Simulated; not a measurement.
**Molecular dynamics of Na3Ti4S8, charge -1**

Input file:

```yaml
crystal:
  lattice:
    - [-3.548025, -2.048453, 6.858142]
    - [3.548025, -2.048453, 6.858142]
    - [0.0, 4.096906, 6.858142]
  atoms:
    - { symbol: Na, position: [0.85849872, 0.82183981, 0.82544944] }
    - { symbol: Ti, position: [-0.00037489, -0.04609578, 0.0116806] }
    - { symbol: S, position: [0.43767291, 0.42697945, 0.33783976] }
    - { symbol: S, position: [0.62847298, 0.55861148, 0.59264096] }
    - { symbol: Ti, position: [0.44919996, 0.57208345, -0.03535183] }
    - { symbol: S, position: [0.90277652, 0.9076378, 0.41683556] }
    - { symbol: S, position: [0.04981131, 0.1343283, 0.62206368] }
    - { symbol: Na, position: [0.4437761, 0.75480915, 0.30934389] }
    - { symbol: Ti, position: [0.46057389, 0.02471206, 0.54568892] }
    - { symbol: S, position: [0.84801024, 0.40668906, 0.93847939] }
    - { symbol: S, position: [0.08831377, 0.60155661, 0.0837787] }
    - { symbol: Na, position: [1.02388169, 0.23348975, 0.23043611] }
    - { symbol: Ti, position: [-0.00227507, 0.51080204, 0.51912083] }
    - { symbol: S, position: [0.38233994, 0.95001066, 0.9257474] }
    - { symbol: S, position: [0.5980273, 0.08914759, 0.14847398] }
total_charge: -1
basis:
  ecutwfc: 420.0
kpoints:
  mp_grid: { grid: [2, 2, 2] }
hamiltonian:
  xc: pbe
scf:
  occupations: { method: fermi_dirac, width: 0.05 }
  lower_state_search: "off"
md:
  timestep: 2
  n_steps: 160
  ensemble: nve
  temperature: 1950.0
  initial_velocities: maxwell_boltzmann
  seed: 127344
```

Run as:

```bash
$ dft run input.yaml --threads 1 --pin off --max-ram 3072MiB --backend cpu --events-out ev --progress --plain --runs-dir out
```

It goes on from the last frame of an earlier run, with new velocities.

Output, in part (step lines):

```
md step     0: t =     0.00 fs  T =  1950.0 K  F+E_penalty+E_count = -21684.48937811 eV  E_kin = 3.528798 eV  conserved = -21680.96058014 eV  (12 SCF iters)
md step     1: t =     2.00 fs  T =  1910.7 K  F+E_penalty+E_count = -21684.41787934 eV  E_kin = 3.457651 eV  conserved = -21680.96022873 eV  (10 SCF iters)
md step     2: t =     4.00 fs  T =  1863.6 K  F+E_penalty+E_count = -21684.33232475 eV  E_kin = 3.372522 eV  conserved = -21680.95980236 eV  (10 SCF iters)
md step     3: t =     6.00 fs  T =  1812.9 K  F+E_penalty+E_count = -21684.24018644 eV  E_kin = 3.280759 eV  conserved = -21680.95942729 eV  (10 SCF iters)
md step     4: t =     8.00 fs  T =  1762.2 K  F+E_penalty+E_count = -21684.14819944 eV  E_kin = 3.188978 eV  conserved = -21680.95922124 eV  (10 SCF iters)
md step     5: t =    10.00 fs  T =  1713.8 K  F+E_penalty+E_count = -21684.06067231 eV  E_kin = 3.101439 eV  conserved = -21680.95923356 eV  (6 SCF iters)
md step     6: t =    12.00 fs  T =  1668.5 K  F+E_penalty+E_count = -21683.97880031 eV  E_kin = 3.019394 eV  conserved = -21680.95940600 eV  (6 SCF iters)
md step     7: t =    14.00 fs  T =  1625.7 K  F+E_penalty+E_count = -21683.90150546 eV  E_kin = 2.941918 eV  conserved = -21680.95958746 eV  (5 SCF iters)
[... lines left out ...]
md step   160: t =   320.00 fs  T =  1416.1 K  F+E_penalty+E_count = -21683.52016059 eV  E_kin = 2.562626 eV  conserved = -21680.95753436 eV  (9 SCF iters)
```

The steps, from the saved trajectory:

```csv
time (fs),T (K),potential energy less start (eV),conserved less start (meV/atom)
0.0,1950,0.000,0.00
10.0,1714,0.429,0.09
20.0,1514,0.792,0.12
30.0,1576,0.679,0.17
40.0,1914,0.063,-0.06
50.0,1936,0.027,0.06
60.0,1843,0.196,0.13
70.0,1844,0.194,0.08
80.0,1829,0.221,0.10
90.0,1810,0.254,0.07
100.0,1768,0.330,0.10
110.0,1840,0.200,0.13
120.0,2080,-0.235,0.02
130.0,2144,-0.353,-0.11
140.0,1733,0.393,0.01
150.0,1304,1.174,0.30
160.0,1559,0.709,0.09
170.0,2028,-0.141,-0.01
180.0,2280,-0.597,-0.01
190.0,2238,-0.521,-0.06
200.0,1849,0.184,0.03
210.0,1522,0.779,0.28
220.0,1790,0.290,0.00
230.0,1973,-0.043,-0.03
240.0,1820,0.238,0.11
250.0,1682,0.488,0.17
260.0,1764,0.338,0.13
270.0,1976,-0.045,0.07
280.0,2092,-0.257,-0.01
290.0,1913,0.068,0.05
300.0,1589,0.656,0.14
310.0,1384,1.026,0.17
320.0,1416,0.969,0.20
```

The run went to its last step. The conserved energy stayed within 0.3 meV per atom of its start (net change 0.2 meV per atom), so the integration is sound. A run of 0.32 ps of so small a system gives no equilibrium averages. Limits of this set-up: coarse k mesh, charged cell in a uniform background, uncorrected.

Mean squared displacements from the first frame to the last, about the centre of mass: Na 0.38 Å², Ti 0.33 Å², S 0.27 Å².

Last frame:

```xyz
15
Lattice="-3.5480 -2.0485 6.8581 3.5480 -2.0485 6.8581 0.0000 4.0969 6.8581" Properties=species:S:1:pos:R:3
Na 0.444 0.081 17.342
Ti 0.246 0.193 0.225
S 0.071 0.352 8.452
S 0.371 0.208 12.239
Ti -0.102 -2.057 6.694
S -0.036 -1.787 15.452
S -0.361 2.055 5.552
Na 1.416 -1.068 9.933
Ti -1.900 1.037 7.133
S -1.505 1.041 15.098
S 2.128 -1.220 5.689
Na -2.792 -2.297 10.407
Ti 1.597 1.002 6.429
S 2.096 0.963 15.169
S -1.858 -0.987 5.443
```

Time of the run: 17 min on 1 thread of Intel(R) Xeon(R) Platinum 8488C (Sapphire Rapids), with other jobs on the host, peak memory 0.86 GiB.
